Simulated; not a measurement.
# BiPd: a trial structure relaxed

Where does this trial cell of BiPd go when cell and atoms are let free?

Computed with an electronic-structure code (DFT PBE, scalar-relativistic, plane waves, PAW, unless a step's input says otherwise).

**1. Starting point**

The structure is cubic, space group F-43m (No. 216). The conventional cell has a = 6.052 Å, b = 6.052 Å, c = 6.052 Å, α = 90.00°, β = 90.00°, γ = 90.00°. Bi (site symmetry -43m) is surrounded by 4 Pd at 2.62 Å. Around Pd (site symmetry -43m) lie 4 Bi at 2.62 Å.

Structure file:

```
Bi Pd
1.0
     0.00000    3.02604    3.02604
     3.02604    0.00000    3.02604
     3.02604    3.02604    0.00000
Bi Pd
1 1
Cartesian
  1.5130 1.5130 1.5130
  0.0000 0.0000 0.0000
```

Recipe of the guess: species swapped into a database cell of CdTe (F-43m, No. 216), with Pd on the Cd sites and Bi on the Te sites. Its size is a rough estimate.

**2. Probe: one point on a coarse mesh**

The input, input.yaml:

```yaml
crystal:
  lattice:
    - [0.0, 3.02603704, 3.02603704]
    - [3.02603704, 0.0, 3.02603704]
    - [3.02603704, 3.02603704, 0.0]
  atoms:
    - { symbol: Bi, position: [0.25, 0.25, 0.25] }
    - { symbol: Pd, position: [0.0, 0.0, 0.0] }
basis:
  ecutwfc: 420
kpoints:
  mp_grid: { grid: [6, 6, 6] }
hamiltonian:
  xc: pbe
scf:
  occupations: { method: gaussian, width: 0.1 }
  lower_state_search: "off"
output:
  forces: true
  stress: true
  eigenvalues: true
```

Launch:

```bash
dft run input.yaml --threads 1 --pin off --max-ram 2560MiB --backend cpu --events-out ev --progress --plain --runs-dir out
```

Log, shortened:

```text
[...]
SCF converged after 6 iterations
Free energy (F): -19369.082706 eV
[...]
E sigma→0 (E₀):  -19369.078635 eV
Entropy (-TS):   -0.008141 eV (-4.071 meV/atom)
Fermi energy:    11.081394 eV
[...]
--- Forces (eV/Å), atoms counted from 1 ---
  atom   1  Bi    -0.00000000     0.00000000     0.00000000
  atom   2  Pd     0.00000000    -0.00000000     0.00000000
[...]
--- Stress (GPa, compression-positive) ---
        6.170367      -0.000000       0.000000
        0.000000       6.170367      -0.000000
        0.000000      -0.000000       6.170367
  P = ⅓ Tr σ = 6.1704 GPa (61.704 kbar)
--- Band table (eV; the first three rows and the last of 16) ---
  k-point 0: bands = ["-73.5539", "-39.3239", "-39.3239", "-39.3239", "-11.7570", "-11.7570", "-11.7570", "-11.7135", "-11.7135", "-0.8961", "6.9651", "6.9651", "6.9651", "8.1890", "8.1890", "13.9719", "14.7276", "14.7276", "14.7276", "17.7346", "17.7346"]
[...]
```

Wall time 0.55 s (1 thread of AMD EPYC 9R45 (Zen 5), shared host); peak memory 0.37 GiB.

From the probe: pressure 6.2 GPa, largest force 0.00 eV/Å, gap on this mesh none (metal). A guess like this is first relaxed loosely on the coarse mesh.

**3. A loose first relaxation**

input.yaml, as its differences from that of step 2:

```diff
@@ -21 +21,6 @@
   eigenvalues: true
+relax:
+  adjacent_minimum: "off"
+  f_tol: 0.04
+  max_steps: 70
+  cell: { stress_tol: 0.4 }
```

Launch:

```bash
dft run input.yaml --threads 1 --pin off --max-ram 2560MiB --backend cpu --events-out ev --progress --plain --runs-dir out
```

Log:

```text
Warning: RAYON_NUM_THREADS=1 ignored (pool sized by the plan → 1); use --threads N
Engine: dft, x86_64-unknown-linux-gnu
Pseudopotentials: kind: paw
Pseudopotential: Bi, paw, valence charge 15, recommended cutoff 420 eV (normal), Bi.paw
Pseudopotential: Pd, paw, valence charge 18, recommended cutoff 420 eV (normal), Pd.paw
Functional definition: PBE
  parameter kappa = 0.804
  parameter beta = 0.06672455060314922
  exchange = pbe_x(kappa = kappa, mu = beta*pi^2/3)
  correlation = pbe_c(beta = beta)
Crystal: 2 atoms, lattice volume = 55.418 Å³
Basis set: ecut = 420 eV, 1067 PW (Γ), exchange–correlation on 60×60×60 points (8 copies of the dense FFT grid, shifted against one another)
Bands: 21, of which v1, the nominal top of the filled ones, is band 17 counted from 1 (16 counted from 0)
Symmetry: 24 space group operations
Space group: F-43m (ITA 216), of the structure as read, at distance tolerance 3.8e-5 Å
k-points: 16 of 216 (time reversal used)
Non-local potential: Bi, projectors of the file, l = 0: 2, l = 1: 2, l = 2: 2, l = 3: 2
Non-local potential: Pd, projectors of the file, l = 0: 2, l = 1: 2, l = 2: 2, l = 3: 1
PAW form: soft (Blöchl's): semilocal exchange-correlation on the pseudo side does not see the compensation charge
PAW one-centre angular grid: Bi, 590 points (default); XC on 64 Gauss nodes
PAW one-centre angular grid: Pd, 590 points (default); XC on 64 Gauss nodes
Initial density: superposition of atomic densities (neutral atoms: chi_scale 0, normalization atom), corrected by the library's trained network
Initial wavefunctions: pseudopotential atomic-orbital guess
Functional: x = pbe(κ = 0.804, μ = 0.2195149727645171), c = pbe(β = 0.06672455060314922)
SCF iter   1: F=—  HF=-19369.081368 eV  |F-HF|=—  |Δ(HF+E_count)|=         —  Δρ=1.53e-3  dr2=1.76e-3  ethr=1.77e-3  ⟨swp⟩=5.9  Hψ=1513  notcnv=0
preconditioner: auto → LDOS  [metal: Δε(μ)=0.103 eV  Ē_g=16.444 eV  σ=0.100 eV  W_gap=0.48  n_scr=14 (ndim 8)  ℏωp=24.9 eV  f_vac=0.052  D(μ)=1.60/eV (n_scr^D=14)  β→1.0]
SCF iter   2: F=—  HF=-19369.082759 eV  |F-HF|=—  |Δ(HF+E_count)|=   1.39e-3  Δρ=9.35e-4  dr2=3.96e-4  ethr=5.34e-6  ⟨swp⟩=3.2  Hψ=787  notcnv=0
SCF iter   3: F=—  HF=-19369.082750 eV  |F-HF|=—  |Δ(HF+E_count)|=   9.41e-6  Δρ=5.54e-4  dr2=1.76e-4  ethr=1.20e-6  ⟨swp⟩=2.0  Hψ=589  notcnv=0
SCF iter   4: F=—  HF=-19369.082721 eV  |F-HF|=—  |Δ(HF+E_count)|=   2.88e-5  Δρ=1.58e-4  dr2=1.49e-5  ethr=5.34e-7  ⟨swp⟩=2.3  Hψ=445  notcnv=0
SCF iter   5: F=—  HF=-19369.082705 eV  |F-HF|=—  |Δ(HF+E_count)|=   1.52e-5  Δρ=3.28e-5  dr2=6.04e-7  ethr=4.52e-8  ⟨swp⟩=2.3  Hψ=421  notcnv=0
SCF iter   6: F=-19369.082706 eV  HF=-19369.082706 eV  |F-HF|=4.03e-9  |Δ(HF+E_count)|=   1.78e-8  Δρ=3.89e-6  dr2=9.16e-9  ethr=3.03e-10  ⟨swp⟩=7.8  Hψ=1645  notcnv=0
SCF 1 converged in 6 iterations: F = -19369.082706 eV  dr2 = 9.16e-9
relax step   1: F+E_penalty+E_count = -19369.08270550 eV  Δ(F+E_penalty+E_count) = +0.000e0 eV  max|allowed force component| = 1.943e-16 eV/Å  Δτ_max = 0.0000 Å  P = +6.170 GPa  Ω = 55.418 Å³  (6 SCF iters, dr2 threshold 1.00e-7 eV, accepted)
Crystal: 2 atoms, lattice volume = 63.731 Å³
Basis set: ecut = 420 eV, 1243 PW (Γ), exchange–correlation on 60×60×60 points (8 copies of the dense FFT grid, shifted against one another)
Initial density: handed on by an earlier stage of this run
Initial wavefunctions: those handed on with the density
iter 1 solved again at ethr=7.98e-4 eV; its pass at ethr=3.10e-3 eV (dr2=2.63e-1 eV) is discarded
SCF iter   1: F=—  HF=-19369.183721 eV  |F-HF|=—  |Δ(HF+E_count)|=         —  Δρ=1.47e-2  dr2=2.58e-1  ethr=7.98e-4  ⟨swp⟩=1.0  Hψ=2154  notcnv=0
preconditioner: auto → LDOS  [insulator: Δε(μ)=0.423 eV  Ē_g=15.762 eV  σ=0.100 eV  W_gap=0.75  n_scr=14 (ndim 8)  ℏωp=23.3 eV  f_vac=0.098  D(μ)=1.66/eV (n_scr^D=14)  ε∞_Penn≈3.2  β→1.0]
SCF iter   2: F=—  HF=-19369.149723 eV  |F-HF|=—  |Δ(HF+E_count)|=   3.40e-2  Δρ=1.23e-2  dr2=9.21e-2  ethr=7.82e-4  ⟨swp⟩=2.1  Hψ=510  notcnv=0
SCF iter   3: F=—  HF=-19369.137882 eV  |F-HF|=—  |Δ(HF+E_count)|=   1.18e-2  Δρ=3.17e-3  dr2=8.47e-3  ethr=2.79e-4  ⟨swp⟩=2.0  Hψ=605  notcnv=0  defer=4
SCF iter   4: F=—  HF=-19369.136464 eV  |F-HF|=—  |Δ(HF+E_count)|=   1.42e-3  Δρ=4.20e-4  dr2=1.83e-4  ethr=2.57e-5  ⟨swp⟩=1.9  Hψ=394  notcnv=0  defer=4
SCF iter   5: F=—  HF=-19369.136460 eV  |F-HF|=—  |Δ(HF+E_count)|=   3.81e-6  Δρ=9.17e-5  dr2=3.28e-6  ethr=5.54e-7  ⟨swp⟩=2.1  Hψ=450  notcnv=0  defer=4
SCF iter   6: F=-19369.136461 eV  HF=-19369.136460 eV  |F-HF|=1.98e-7  |Δ(HF+E_count)|=   1.78e-7  Δρ=1.87e-5  dr2=1.64e-7  ethr=6.06e-10  ⟨swp⟩=7.8  Hψ=1779  notcnv=0
SCF 2 converged in 6 iterations: F = -19369.136461 eV  dr2 = 1.64e-7
relax step   2: F+E_penalty+E_count = -19369.13646059 eV  Δ(F+E_penalty+E_count) = -5.376e-2 eV  max|allowed force component| = 1.087e-16 eV/Å  Δτ_max = 0.0000 Å  P = -2.827 GPa  Ω = 63.731 Å³  energy of the carried Pulay correction = -2.388e-3 eV  (6 SCF iters, dr2 threshold 2.00e-7 eV, accepted)
Crystal: 2 atoms, lattice volume = 60.863 Å³
iter 1 solved again at ethr=7.90e-5 eV; its pass at ethr=3.10e-3 eV (dr2=2.61e-2 eV) is discarded
SCF iter   1: F=—  HF=-19369.172534 eV  |F-HF|=—  |Δ(HF+E_count)|=         —  Δρ=4.89e-3  dr2=2.60e-2  ethr=7.90e-5  ⟨swp⟩=1.0  Hψ=2070  notcnv=0
preconditioner: auto → LDOS  [insulator: Δε(μ)=0.216 eV  Ē_g=15.943 eV  σ=0.100 eV  W_gap=0.65  n_scr=14 (ndim 8)  ℏωp=23.8 eV  f_vac=0.080  D(μ)=1.39/eV (n_scr^D=14)  ε∞_Penn≈3.2  β→1.0]
SCF iter   2: F=—  HF=-19369.169646 eV  |F-HF|=—  |Δ(HF+E_count)|=   2.89e-3  Δρ=4.27e-3  dr2=1.10e-2  ethr=7.88e-5  ⟨swp⟩=2.0  Hψ=460  notcnv=0
SCF iter   3: F=—  HF=-19369.167989 eV  |F-HF|=—  |Δ(HF+E_count)|=   1.66e-3  Δρ=8.45e-4  dr2=5.43e-4  ethr=3.34e-5  ⟨swp⟩=2.0  Hψ=439  notcnv=0
SCF iter   4: F=—  HF=-19369.167902 eV  |F-HF|=—  |Δ(HF+E_count)|=   8.66e-5  Δρ=9.03e-5  dr2=6.27e-6  ethr=1.65e-6  ⟨swp⟩=2.2  Hψ=457  notcnv=0
SCF iter   5: F=—  HF=-19369.167892 eV  |F-HF|=—  |Δ(HF+E_count)|=   9.87e-6  Δρ=2.25e-5  dr2=1.97e-7  ethr=6.06e-10  ⟨swp⟩=4.9  Hψ=1818  notcnv=0
SCF iter   6: F=-19369.167893 eV  HF=-19369.167893 eV  |F-HF|=5.66e-9  |Δ(HF+E_count)|=   3.91e-8  Δρ=5.47e-6  dr2=1.90e-8  ethr=5.98e-10  ⟨swp⟩=3.2  Hψ=1292  notcnv=0
SCF 3 converged in 6 iterations: F = -19369.167893 eV  dr2 = 1.90e-8
relax step   3: F+E_penalty+E_count = -19369.16789252 eV  Δ(F+E_penalty+E_count) = -3.143e-2 eV  max|allowed force component| = 1.018e-16 eV/Å  Δτ_max = 0.0000 Å  P = -0.491 GPa  Ω = 60.863 Å³  energy of the carried Pulay correction = -1.602e-3 eV  (6 SCF iters, dr2 threshold 2.00e-7 eV, accepted)
Crystal: 2 atoms, lattice volume = 60.293 Å³
iter 1 solved again at ethr=2.66e-6 eV; its pass at ethr=3.10e-3 eV (dr2=8.79e-4 eV) is discarded
SCF iter   1: F=—  HF=-19369.169025 eV  |F-HF|=—  |Δ(HF+E_count)|=         —  Δρ=9.96e-4  dr2=1.07e-3  ethr=2.66e-6  ⟨swp⟩=2.1  Hψ=1901  notcnv=0
preconditioner: auto → LDOS  [insulator: Δε(μ)=0.228 eV  Ē_g=15.995 eV  σ=0.100 eV  W_gap=0.65  n_scr=14 (ndim 8)  ℏωp=23.9 eV  f_vac=0.079  D(μ)=1.40/eV (n_scr^D=14)  ε∞_Penn≈3.2  β→1.0]
SCF iter   2: F=—  HF=-19369.168910 eV  |F-HF|=—  |Δ(HF+E_count)|=   1.15e-4  Δρ=9.00e-4  dr2=4.82e-4  ethr=2.66e-6  ⟨swp⟩=2.0  Hψ=437  notcnv=0
SCF iter   3: F=—  HF=-19369.168838 eV  |F-HF|=—  |Δ(HF+E_count)|=   7.15e-5  Δρ=1.76e-4  dr2=2.33e-5  ethr=1.46e-6  ⟨swp⟩=2.1  Hψ=520  notcnv=0
SCF iter   4: F=—  HF=-19369.168837 eV  |F-HF|=—  |Δ(HF+E_count)|=   9.79e-7  Δρ=1.93e-5  dr2=2.89e-7  ethr=7.05e-8  ⟨swp⟩=2.0  Hψ=472  notcnv=0
SCF iter   5: F=-19369.168837 eV  HF=-19369.168837 eV  |F-HF|=8.40e-10  |Δ(HF+E_count)|=   7.05e-8  Δρ=4.53e-6  dr2=8.00e-9  ethr=6.06e-10  ⟨swp⟩=5.9  Hψ=1498  notcnv=0
SCF 4 converged in 5 iterations: F = -19369.168837 eV  dr2 = 8.00e-9
relax step   4: F+E_penalty+E_count = -19369.16883733 eV  Δ(F+E_penalty+E_count) = -9.448e-4 eV  max|allowed force component| = 6.939e-17 eV/Å  Δτ_max = 0.0000 Å  P = +0.055 GPa  Ω = 60.293 Å³  energy of the carried Pulay correction = -1.441e-3 eV  (5 SCF iters, dr2 threshold 2.00e-7 eV, accepted)
Initial wavefunctions: pseudopotential atomic-orbital guess (no wavefunctions were taken with the density)
iter 1 solved again at ethr=1.07e-7 eV; its pass at ethr=3.10e-3 eV (dr2=3.53e-5 eV) is discarded
SCF iter   1: F=—  HF=-19369.167015 eV  |F-HF|=—  |Δ(HF+E_count)|=         —  Δρ=5.04e-4  dr2=5.29e-6  ethr=1.07e-7  ⟨swp⟩=4.3  Hψ=2558  notcnv=0
preconditioner: auto → LDOS  [insulator: Δε(μ)=0.235 eV  Ē_g=15.998 eV  σ=0.100 eV  W_gap=0.66  n_scr=14 (ndim 8)  ℏωp=23.9 eV  f_vac=0.079  D(μ)=1.40/eV (n_scr^D=14)  ε∞_Penn≈3.2  β→1.0]
SCF iter   2: F=—  HF=-19369.169926 eV  |F-HF|=—  |Δ(HF+E_count)|=   2.91e-3  Δρ=2.63e-5  dr2=4.72e-7  ethr=1.60e-8  ⟨swp⟩=2.1  Hψ=548  notcnv=0
SCF iter   3: F=—  HF=-19369.169926 eV  |F-HF|=—  |Δ(HF+E_count)|=   3.21e-7  Δρ=8.68e-6  dr2=7.74e-8  ethr=1.43e-9  ⟨swp⟩=2.1  Hψ=530  notcnv=0
SCF iter   4: F=—  HF=-19369.169927 eV  |F-HF|=—  |Δ(HF+E_count)|=   2.05e-7  Δρ=5.64e-6  dr2=1.43e-8  ethr=2.35e-10  ⟨swp⟩=2.0  Hψ=534  notcnv=0
SCF iter   5: F=—  HF=-19369.169927 eV  |F-HF|=—  |Δ(HF+E_count)|=   1.63e-9  Δρ=1.49e-6  dr2=1.28e-9  ethr=3.88e-12  ⟨swp⟩=3.8  Hψ=1530  notcnv=0
SCF iter   6: F=-19369.169927 eV  HF=-19369.169927 eV  |F-HF|=2.73e-10  |Δ(HF+E_count)|=  1.20e-10  Δρ=7.40e-7  dr2=3.57e-10  ethr=3.88e-12  ⟨swp⟩=4.8  Hψ=1158  notcnv=0
SCF 5 converged in 6 iterations: F = -19369.169927 eV  dr2 = 3.57e-10
relax step   5: F+E_penalty+E_count = -19369.16992658 eV  Δ(F+E_penalty+E_count) = -1.089e-3 eV  max|allowed force component| = 6.014e-17 eV/Å  Δτ_max = 0.0000 Å  P = +0.036 GPa  Ω = 60.293 Å³  stress off target by 3.62e-2 GPa  SCF on the basis re-selected at this cell (its energy is not comparable with the rows above)  (6 SCF iters)
basis re-selected at this cell: Δ(F+E_penalty+E_count) = -1.089e-3 eV, ΔP = -0.019 GPa vs the last step (what re-selecting the basis moved, of the pressure what is left beyond the Pulay correction that the steps carried, after the strain that the cell walked since its last selection, with what the two solves' SCF thresholds leave and, on support functions, any second-order correction that the steps lacked; it is no measure of the basis error at this ecutwfc). This SCF's stress stands 3.62e-2 GPa from its target on what of the cell is left free (relax.cell.stress_tol is 4.00e-1 GPa) and its largest allowed force component is 6.01e-17 eV/Å (relax.f_tol is 4.00e-2 eV/Å): within both
SCF converged after 6 iterations
Free energy (F): -19369.169927 eV
Harris-Foulkes:  -19369.169927 eV  (|F-HF|=2.73e-10)
Internal energy: -19369.162908 eV  (E = F + TS)
E sigma→0 (E₀):  -19369.166417 eV
Entropy (-TS):   -0.007019 eV (-3.509 meV/atom)
Fermi energy:    9.787506 eV
--- Per-component energies (eV) ---
  E_band       = -432.144703
  E_kinetic    = 817.536835
  E_local      = -4581.696601  (includes V_loc(G=0)·N_el)
  E_nonlocal   = 778.062585
  E_hartree    = 1763.553643
  E_xc         = -318.390146
  E_vxc        = -353.837885  (∫ρ·V_xc dr)
  E_paw        = -14415.862256  (= ΣΔE_a)
  E_vpaw       = -619.315785  (= ΣTr[D̂ρ^β])
  E_aug_tail   = -0.000243  (compensation charges beyond the density's cutoff)
  E_ewald      = -3412.366725
  E_smearing   = -0.007019  (= −TS)
  E_closure    = -0.000000  (closes the sum)
  Σ components = -19369.169927   (vs F -19369.169927, Δ=0.00e0)
--- Forces (eV/Å), atoms counted from 1 ---
  atom   1  Bi     0.00000000     0.00000000     0.00000000
  atom   2  Pd     0.00000000    -0.00000000    -0.00000000
  max |Σ_I F_I| component: 7.40e-17 eV/Å
--- Stress (GPa, compression-positive) ---
        0.036207       0.000000       0.000000
        0.000000       0.036207       0.000000
        0.000000       0.000000       0.036207
  P = ⅓ Tr σ = 0.0362 GPa (0.362 kbar)
--- Band table (eV; the first three rows and the last of 16) ---
  k-point 0: bands = ["-74.6246", "-40.3850", "-40.3850", "-40.3850", "-12.9959", "-12.9959", "-12.9959", "-12.9627", "-12.9627", "-1.8207", "6.0282", "6.0282", "6.0282", "7.1500", "7.1500", "12.2764", "13.0018", "13.0018", "13.0018", "16.1882", "16.1882"]
  k-point 1: bands = ["-74.6246", "-40.3852", "-40.3850", "-40.3850", "-12.9970", "-12.9949", "-12.9949", "-12.9618", "-12.9618", "-1.6574", "5.9222", "6.0921", "6.0921", "7.1323", "7.1323", "10.5336", "12.5073", "12.5073", "13.5679", "16.5092", "16.6907"]
  k-point 2: bands = ["-74.6246", "-40.3856", "-40.3850", "-40.3850", "-12.9994", "-12.9930", "-12.9930", "-12.9602", "-12.9602", "-1.2956", "5.8296", "6.2000", "6.2000", "7.1412", "7.1412", "8.4269", "11.7497", "11.7497", "13.5497", "16.9552", "16.9552"]
  k-point 15: bands = ["-74.6246", "-40.3858", "-40.3853", "-40.3851", "-13.0036", "-12.9922", "-12.9871", "-12.9633", "-12.9546", "-0.8434", "5.7349", "6.5573", "6.7064", "7.1376", "7.5683", "7.6212", "8.7192", "9.3220", "15.0586", "15.8736", "18.3789"]
--- Relaxed structure (4 steps of the walk, 4 accepted, 1 SCFs on fresh bases) ---
  F+E_penalty+E_count = -19369.16992658 eV   max|allowed force component| = 6.014e-17 eV/Å   (the final SCF, on the basis selected at the relaxed cell)
  cell:  # Å, volume = 60.2926 Å³
    - [-7.744965490001295e-33, 3.1122749436487216, 3.1122749436487216]
    - [3.1122749436487216, 2.547686016447803e-34, 3.1122749436487216]
    - [3.1122749436487216, 3.1122749436487216, 3.9234364653296036e-33]
  atoms:
    - { symbol: Bi, position: [0.25, 0.25, 0.25] }
    - { symbol: Pd, position: [8.512557072394355e-34, -8.936858982544851e-34, -5.96674561149137e-34] }
```

Run time: 3.1 s. Hardware: 1 thread of AMD EPYC 9R45 (Zen 5), shared host; peak memory 0.41 GiB.

Step by step:

```csv
step,E - E(step 1) (eV/cell),largest force component (eV/Å),pressure (GPa),volume (Å³)
1,0.0000,0.0000,6.17,55.42
2,-0.0538,0.0000,-2.83,63.73
3,-0.0852,0.0000,-0.49,60.86
4,-0.0861,0.0000,0.06,60.29
5,-0.0872,0.0000,0.04,60.29
```

Step 1 is the start. Step 5 repeats the geometry before it on a plane-wave basis chosen anew for that cell, so its energy need not be comparable with the rows above.

Lengths and angles in the start's conventional setting:

|  | before | after | change |
| --- | --- | --- | --- |
| a (Å) | 6.052 | 6.225 | +2.8 % |
| b (Å) | 6.052 | 6.225 | +2.8 % |
| c (Å) | 6.052 | 6.225 | +2.8 % |
| volume (Å³/atom) | 27.71 | 30.15 | +8.8 % |
| shortest distance (Å) | 2.621 | 2.695 | +2.8 % |
| space group (0.01 Å) | F-43m | F-43m | same |

The run keeps the 24 symmetry operations of the start, so it could not have lowered the symmetry.

**4. Spin check on a coarse mesh**

The input, input.yaml:

```yaml
crystal:
  lattice:
    - [0.0, 3.1122749436, 3.1122749436]
    - [3.1122749436, 0.0, 3.1122749436]
    - [3.1122749436, 3.1122749436, 0.0]
  atoms:
    - { symbol: Bi, position: [0.75, 0.75, 0.75] }
    - { symbol: Pd, position: [0.0, 0.0, 0.0], spin: 1.0 }
basis:
  ecutwfc: 420
kpoints:
  mp_grid: { grid: [6, 6, 6] }
hamiltonian:
  xc: pbe
scf:
  occupations: { method: gaussian, width: 0.1 }
  lower_state_search: "off"
output:
  forces: true
  stress: true
  eigenvalues: true
  populations: true
magnetization:
  spin_polarized: true
```

Launch:

```bash
dft run input.yaml --threads 1 --pin off --max-ram 2560MiB --backend cpu --events-out ev --progress --plain --runs-dir out
```

Log, shortened:

```text
[...]
SCF converged after 14 iterations
Magnetization: -0.0000 μB (16.5000 up, 16.5000 down)
Absolute magnetization: 0.0000 μB (∫|ρ↑−ρ↓|, with the PAW one-centre terms)
Spin contamination: 0.0000 ħ² per cell (⟨S²⟩ above its minimum at these occupations)
Per-site moments (μB) at R_I (Å): [(-1.2365304637972537e-6, 1.1118150304467445), (-8.089445970494864e-8, 1.1118150304467445)]
Free energy (F): -19369.169927 eV
[...]
E sigma→0 (E₀):  -19369.166417 eV
Entropy (-TS):   -0.007019 eV (-3.509 meV/atom)
Fermi energy:    9.787507 eV
[...]
--- Forces (eV/Å), atoms counted from 1 ---
  atom   1  Bi     0.00000000    -0.00000000     0.00000000
  atom   2  Pd    -0.00000000     0.00000000    -0.00000000
[...]
--- Stress (GPa, compression-positive) ---
        0.036212      -0.000000       0.000000
       -0.000000       0.036212      -0.000000
       -0.000000      -0.000000       0.036212
  P = ⅓ Tr σ = 0.0362 GPa (0.362 kbar)
--- Band table (eV; the first three rows and the last of 32) ---
  k-point 0 ↑: bands = ["-74.6246", "-40.3850", "-40.3850", "-40.3850", "-12.9959", "-12.9959", "-12.9959", "-12.9627", "-12.9627", "-1.8207", "6.0282", "6.0282", "6.0282", "7.1501", "7.1501", "12.2764", "13.0018", "13.0018", "13.0018", "16.1882", "16.1882"]
[...]
--- Löwdin populations: 2 sites ---
  site symbol       q [e]    m [muB]
     0     Bi     15.4684    -0.0000
     1     Pd     17.3261    -0.0000
  spilling = 0.006230 (of n_electrons = 33.000000)
```

Wall time 2.2 s (1 thread of AMD EPYC 9R45 (Zen 5), shared host); peak memory 0.39 GiB.

By site:

| atom | Löwdin electrons |
| --- | --- |
| Bi1 | 15.47 |
| Pd2 | 17.33 |

The Löwdin counts miss 0.21 of the 33 electrons, which the atomic orbitals do not span, so they are no charges.

The same cell is solved with trial moments on Pd. The largest site moment that stays is 0.00 μB and the cell's total 0.00 μB. The workflow keeps spin only above 0.25 μB on a site, so the next run goes without spin.

(Continued in part 2 of 2.)
